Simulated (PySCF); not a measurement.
# SnGeH6 (SMILES [GeH3][SnH3]): PBE/def2-SVP (core potential)

Aim: the energy change on altering one bond length of SnGeH6 at PBE/def2-SVP (core potential), from 2 runs. The job is set up through a Python script.

Program for the calculation: PySCF 2.14.0.

1 further run of the same task is left out (set aside as unsound or not needed).

### 1 The molecule

The species is SnGeH6 (8 atoms), meant as a singlet with charge 0. As SMILES, `[GeH3][SnH3]`. Geometry: relaxed at PBE0-D4/def2-TZVP.

Bond lengths: Ge1–Sn2 2.595 Å, Ge1–H3 1.538 Å, Ge1–H4 1.538 Å, Ge1–H5 1.538 Å, Sn2–H6 1.707 Å, Sn2–H7 1.707 Å, Sn2–H8 1.707 Å. Some angles: Ge1–Sn2–H6 110.4°, Ge1–Sn2–H7 110.5°, Ge1–Sn2–H8 110.4°, Sn2–Ge1–H3 110.4°, Sn2–Ge1–H4 110.4°, Sn2–Ge1–H5 110.4°, H6–Sn2–H7 108.5°, H6–Sn2–H8 108.5°, H7–Sn2–H8 108.5°, H3–Ge1–H4 108.5°.

### 2 The energy at PBE/def2-SVP (core potential)

Contents of mol.xyz:

```xyz
8
GeH6Sn
Ge    -0.754100     0.285800    -1.041300
Sn     0.751500    -0.290300     0.992300
H     -1.830800     1.307300    -0.639500
H     -1.453400    -0.978600    -1.567000
H      0.087500     0.886500    -2.179300
H     -0.187600    -0.932800     2.265200
H      1.931000    -1.444200     0.553800
H      1.547900     1.109100     1.560100
```

Contents of run.py:

```python
# [GeH3][SnH3]
from pyscf import gto, dft

mol = gto.M(
    atom='mol.xyz',
    ecp={'Sn': 'def2-svp'},
    spin=0,
    basis='def2-svp',
    max_memory=1860,
    verbose=4,
)

mf = dft.RKS(mol)
mf.xc = 'pbe'
mf.grids.level = 5
mf.conv_tol = 1e-10
mf.kernel()
if not mf.converged:
    mf = mf.newton().run(mf.mo_coeff, mf.mo_occ)

energy = mf.e_tot
print('Final energy', energy)
```

Started as:

```
$ OMP_NUM_THREADS=1 python run.py
```

Output:

```text
PySCF version 2.14.0

[INPUT] num. atoms = 8
[INPUT] num. electrons = 60
[INPUT] charge = 0
[INPUT] spin (= nelec alpha-beta = 2S) = 0
[INPUT] symmetry False subgroup None
[INPUT] Mole.unit = angstrom
[INPUT] Symbol           X                Y                Z      unit          X                Y                Z       unit  Magmom
[INPUT]  1 Ge    -0.754100000000   0.285800000000  -1.041300000000 AA   -1.425042470535   0.540083726401  -1.967771813510 Bohr   0.0
[INPUT]  2 Sn     0.751500000000  -0.290300000000   0.992300000000 AA    1.420129182611  -0.548587493961   1.875175233406 Bohr   0.0
[INPUT]  3 H     -1.830800000000   1.307300000000  -0.639500000000 AA   -3.459710588854   2.470438962644  -1.208479856659 Bohr   0.0
[INPUT]  4 H     -1.453400000000  -0.978600000000  -1.567000000000 AA   -2.746527949443  -1.849285985499  -2.961200837193 Bohr   0.0
[INPUT]  5 H      0.087500000000   0.886500000000  -2.179300000000 AA    0.165351035899   1.675242209427  -4.118280143265 Bohr   0.0
[INPUT]  6 H     -0.187600000000  -0.932800000000   2.265200000000 AA   -0.354512620968  -1.762736528994   4.280607617365 Bohr   0.0
[INPUT]  7 H      1.931000000000  -1.444200000000   0.553800000000 AA    3.649061146535  -2.729142469097   1.046530327784 Bohr   0.0
[INPUT]  8 H      1.547900000000   1.109100000000   1.560100000000 AA    2.925107068214   2.095895244755   2.948161726934 Bohr   0.0

nuclear repulsion = 223.743526863273
number of shells = 40
number of NR pGTOs = 177
number of NR cGTOs = 88
basis = def2-svp
ecp = {'Sn': 'def2-svp'}

******** <class 'pyscf.dft.rks.RKS'> ********
method = RKS
initial guess = minao
damping factor = 0
level_shift factor = 0
DIIS = <class 'pyscf.scf.diis.CDIIS'>
diis_start_cycle = 1
diis_space = 8
diis_damp = 0
SCF conv_tol = 1e-10
SCF conv_tol_grad = None
SCF max_cycles = 50
direct_scf = True
direct_scf_tol = 1e-13
XC library pyscf.dft.libxc version 7.0.0
    S. Lehtola, C. Steigemann, M. J.T. Oliveira, and M. A.L. Marques.,  SoftwareX 7, 1–5 (2018)
XC functionals = pbe
    J. P. Perdew, K. Burke, and M. Ernzerhof.,  Phys. Rev. Lett. 77, 3865 (1996)
    J. P. Perdew, K. Burke, and M. Ernzerhof.,  Phys. Rev. Lett. 78, 1396 (1997)
    J. P. Perdew, K. Burke, and M. Ernzerhof.,  Phys. Rev. Lett. 77, 3865 (1996)
    J. P. Perdew, K. Burke, and M. Ernzerhof.,  Phys. Rev. Lett. 78, 1396 (1997)
radial grids:
    Treutler-Ahlrichs [JCP 102, 346 (1995); DOI:10.1063/1.469408] (M4) radial grids

becke partition: Becke, JCP 88, 2547 (1988); DOI:10.1063/1.454033
pruning grids: <function nwchem_prune>
grids dens level: 5
symmetrized grids: False
atomic radii adjust function: <function treutler_atomic_radii_adjust>
small_rho_cutoff = 0
Set gradient conv threshold to 1e-05
Initial guess from minao.
tot grids = 232984
init E= -2270.93808866346
  HOMO = -0.598849324032596  LUMO = -0.530885474235199  gap/eV = 1.84939
cycle= 1 E= -2292.06294737748  delta_E= -21.1  |g|= 3.01  |ddm|= 7.86

WARN: HOMO 0.133868318176819 == LUMO 0.133893735556411

cycle= 2 E= -2248.8941505999  delta_E= 43.2  |g|= 10.9  |ddm|= 26.6
  HOMO = -0.185384612926448  LUMO = 0.00859717598078858  gap/eV = 5.27851
cycle= 3 E= -2294.19397424945  delta_E= -45.3  |g|= 0.455  |ddm|= 25.8
  HOMO = -0.272809926617461  LUMO = -0.0507132859681399  gap/eV = 6.04356
cycle= 4 E= -2294.21847382014  delta_E= -0.0245  |g|= 0.366  |ddm|= 1.23
  HOMO = -0.245515566126531  LUMO = -0.0217691980046657  gap/eV = 6.08845
cycle= 5 E= -2294.27311995464  delta_E= -0.0546  |g|= 0.0856  |ddm|= 0.631
  HOMO = -0.252498573503093  LUMO = -0.0268770700454901  gap/eV = 6.13947
cycle= 6 E= -2294.27498979825  delta_E= -0.00187  |g|= 0.0211  |ddm|= 0.123
  HOMO = -0.251726286130567  LUMO = -0.0262419500162213  gap/eV = 6.13574
cycle= 7 E= -2294.2750495055  delta_E= -5.97e-05  |g|= 0.00499  |ddm|= 0.0249
  HOMO = -0.251821103337273  LUMO = -0.0263803554029053  gap/eV = 6.13456
cycle= 8 E= -2294.27506054862  delta_E= -1.1e-05  |g|= 0.000481  |ddm|= 0.00969
  HOMO = -0.251843160316593  LUMO = -0.026403349162362  gap/eV = 6.13453
cycle= 9 E= -2294.27506062833  delta_E= -7.97e-08  |g|= 0.000202  |ddm|= 0.0011
  HOMO = -0.251838849950641  LUMO = -0.0263987264729956  gap/eV = 6.13454
cycle= 10 E= -2294.27506064608  delta_E= -1.77e-08  |g|= 4.36e-05  |ddm|= 0.000391
  HOMO = -0.251838155500827  LUMO = -0.026398098891926  gap/eV = 6.13454
cycle= 11 E= -2294.27506064703  delta_E= -9.52e-10  |g|= 5.25e-06  |ddm|= 7.86e-05
  HOMO = -0.251838408099503  LUMO = -0.0263983088936432  gap/eV = 6.13454
cycle= 12 E= -2294.27506064706  delta_E= -2.77e-11  |g|= 1.04e-06  |ddm|= 1.13e-05
  HOMO = -0.251838400632999  LUMO = -0.0263983162289526  gap/eV = 6.13454
Extra cycle  E= -2294.27506064706  delta_E= 2.27e-12  |g|= 8.25e-07  |ddm|= 4.24e-06
converged SCF energy = -2294.27506064706
Final energy -2294.2750606470563
```

Run time: 12 s. Hardware: 1 thread of Intel Xeon 6975P-C (Granite Rapids), shared host; peak memory 0.46 GiB.

### 3 The distorted shape, same level

Contents of run.py:

```python
from pyscf import gto, dft

mol = gto.M(
    atom='''
Ge      -1.006600       0.105576      -0.699873
Sn       0.499000      -0.470524       1.333727
H       -2.083300       1.127076      -0.298073
H       -1.705900      -1.158824      -1.225573
H        0.087500       0.886500      -2.179300
H       -0.440100      -1.113024       2.606627
H        1.678500      -1.624424       0.895227
H        1.295400       0.928876       1.901527
''',
    ecp={'Sn': 'def2-svp'},
    max_memory=1860,
    verbose=4,
    basis='def2-svp',
    spin=0,
)

mf = dft.RKS(mol, xc='pbe')
mf.grids.level = 5
mf.conv_tol = 1e-10
mf.kernel()
if not mf.converged:
    mf = mf.newton().run(mf.mo_coeff, mf.mo_occ)

etot = mf.e_tot
print('E = %.10f Eh' % etot)
```

Started as:

```
$ OMP_NUM_THREADS=1 python run.py
```

Output:

```text
PySCF version 2.14.0

[INPUT] num. atoms = 8
[INPUT] num. electrons = 60
[INPUT] charge = 0
[INPUT] spin (= nelec alpha-beta = 2S) = 0
[INPUT] symmetry False subgroup None
[INPUT] Mole.unit = angstrom
[INPUT] Symbol           X                Y                Z      unit          X                Y                Z       unit  Magmom
[INPUT]  1 Ge    -1.006600000000   0.105576000000  -0.699873000000 AA   -1.902198316987   0.199509725327  -1.322568291978 Bohr   0.0
[INPUT]  2 Sn     0.499000000000  -0.470524000000   1.333727000000 AA    0.942973336158  -0.889161495035   2.520378754938 Bohr   0.0
[INPUT]  3 H     -2.083300000000   1.127076000000  -0.298073000000 AA   -3.936866435306   2.129864961570  -0.563276335127 Bohr   0.0
[INPUT]  4 H     -1.705900000000  -1.158824000000  -1.225573000000 AA   -3.223683795896  -2.189859986573  -2.315997315662 Bohr   0.0
[INPUT]  5 H      0.087500000000   0.886500000000  -2.179300000000 AA    0.165351035899   1.675242209427  -4.118280143265 Bohr   0.0
[INPUT]  6 H     -0.440100000000  -1.113024000000   2.606627000000 AA   -0.831668467421  -2.103310530068   4.925811138897 Bohr   0.0
[INPUT]  7 H      1.678500000000  -1.624424000000   0.895227000000 AA    3.171905300082  -3.069716470170   1.691733849316 Bohr   0.0
[INPUT]  8 H      1.295400000000   0.928876000000   1.901527000000 AA    2.447951221762   1.755321243681   3.593365248466 Bohr   0.0

nuclear repulsion = 220.81786105619
number of shells = 40
number of NR pGTOs = 177
number of NR cGTOs = 88
basis = def2-svp
ecp = {'Sn': 'def2-svp'}

******** <class 'pyscf.dft.rks.RKS'> ********
method = RKS
initial guess = minao
damping factor = 0
level_shift factor = 0
DIIS = <class 'pyscf.scf.diis.CDIIS'>
diis_start_cycle = 1
diis_space = 8
diis_damp = 0
SCF conv_tol = 1e-10
SCF conv_tol_grad = None
SCF max_cycles = 50
direct_scf = True
direct_scf_tol = 1e-13
XC library pyscf.dft.libxc version 7.0.0
    S. Lehtola, C. Steigemann, M. J.T. Oliveira, and M. A.L. Marques.,  SoftwareX 7, 1–5 (2018)
XC functionals = pbe
    J. P. Perdew, K. Burke, and M. Ernzerhof.,  Phys. Rev. Lett. 77, 3865 (1996)
    J. P. Perdew, K. Burke, and M. Ernzerhof.,  Phys. Rev. Lett. 78, 1396 (1997)
    J. P. Perdew, K. Burke, and M. Ernzerhof.,  Phys. Rev. Lett. 77, 3865 (1996)
    J. P. Perdew, K. Burke, and M. Ernzerhof.,  Phys. Rev. Lett. 78, 1396 (1997)
radial grids:
    Treutler-Ahlrichs [JCP 102, 346 (1995); DOI:10.1063/1.469408] (M4) radial grids

becke partition: Becke, JCP 88, 2547 (1988); DOI:10.1063/1.454033
pruning grids: <function nwchem_prune>
grids dens level: 5
symmetrized grids: False
atomic radii adjust function: <function treutler_atomic_radii_adjust>
small_rho_cutoff = 0
Set gradient conv threshold to 1e-05
[... 1 set-up line as earlier in the session ...]
tot grids = 232984
init E= -2270.85199125453
  HOMO = -0.565541966027742  LUMO = -0.530585893699576  gap/eV = 0.95120
cycle= 1 E= -2291.20588524556  delta_E= -20.4  |g|= 3.25  |ddm|= 7.97
  HOMO = 0.0930913166715329  LUMO = 0.128757199278717  gap/eV = 0.97052
cycle= 2 E= -2228.20993765867  delta_E=   63  |g|= 8.78  |ddm|= 25.3
  HOMO = -0.181969723618425  LUMO = -0.144116014845321  gap/eV = 1.03005
cycle= 3 E= -2293.72661411802  delta_E= -65.5  |g|= 1.22  |ddm|= 24.8
  HOMO = -0.268007261980763  LUMO = -0.120553489467801  gap/eV = 4.01242
cycle= 4 E= -2293.82126766321  delta_E= -0.0947  |g|= 0.888  |ddm|= 2.87
  HOMO = -0.233144895912067  LUMO = -0.0440179907205726  gap/eV = 5.14641
cycle= 5 E= -2294.20603174697  delta_E= -0.385  |g|= 0.396  |ddm|= 1.92
  HOMO = -0.247005795158524  LUMO = -0.0623057747463559  gap/eV = 5.02594
cycle= 6 E= -2294.23858977897  delta_E= -0.0326  |g|= 0.138  |ddm|= 0.395
  HOMO = -0.251365324123305  LUMO = -0.0660083713817613  gap/eV = 5.04382
cycle= 7 E= -2294.24297321562  delta_E= -0.00438  |g|= 0.0156  |ddm|= 0.175
  HOMO = -0.251464758969419  LUMO = -0.0650767239870461  gap/eV = 5.07188
cycle= 8 E= -2294.24307146691  delta_E= -9.83e-05  |g|= 0.00574  |ddm|= 0.0443
  HOMO = -0.2516087078661  LUMO = -0.0654342476981086  gap/eV = 5.06607
cycle= 9 E= -2294.24308628401  delta_E= -1.48e-05  |g|= 0.00101  |ddm|= 0.0115
  HOMO = -0.251675144575325  LUMO = -0.0655463544369153  gap/eV = 5.06482
cycle= 10 E= -2294.24308666303  delta_E= -3.79e-07  |g|= 0.0005  |ddm|= 0.00249
  HOMO = -0.251643618895791  LUMO = -0.065501908514068  gap/eV = 5.06517
cycle= 11 E= -2294.2430868129  delta_E= -1.5e-07  |g|= 5.65e-05  |ddm|= 0.000965
  HOMO = -0.251650174848381  LUMO = -0.0655093265225681  gap/eV = 5.06515
cycle= 12 E= -2294.24308681442  delta_E= -1.52e-09  |g|= 8.83e-06  |ddm|= 0.000111
  HOMO = -0.251649986747938  LUMO = -0.0655089854293415  gap/eV = 5.06515
cycle= 13 E= -2294.24308681447  delta_E= -4.64e-11  |g|= 1.38e-06  |ddm|= 1.86e-05
  HOMO = -0.251649857920387  LUMO = -0.0655089229278437  gap/eV = 5.06515
Extra cycle  E= -2294.24308681445  delta_E= 1.18e-11  |g|= 1.48e-06  |ddm|= 4.89e-06
converged SCF energy = -2294.24308681445
E = -2294.2430868145 Eh
```

Wall time 12 s (1 thread of Intel Xeon 6975P-C (Granite Rapids), shared host); peak memory 0.45 GiB.

### 4 What came out

Level: PBE/def2-SVP (core potential).

| quantity | value |
| --- | --- |
| first shape: total energy | -2294.27506 Eh |
| first shape: dipole moment | 0.10 D |
| first shape: HOMO energy | -6.85 eV |
| first shape: LUMO energy | -0.72 eV |
| first shape: HOMO–LUMO gap | 6.13 eV |
| distorted shape: total energy | -2294.24309 Eh |
| distorted shape: dipole moment | 0.71 D |
| distorted shape: HOMO energy | -6.85 eV |
| distorted shape: LUMO energy | -1.78 eV |
| distorted shape: HOMO–LUMO gap | 5.07 eV |
| energy change with the Ge1–H5 bond stretched from 1.538 to 1.999 Å | 0.870 eV |

In words: With the Ge1–H5 bond stretched from 1.538 to 1.999 Å the energy rises by 0.87 eV (20.1 kcal/mol). The first shape isn't relaxed at this level, so the change isn't measured from a minimum. Mulliken charges (first shape) run from -0.06 on H6 to +0.20 on Sn2.
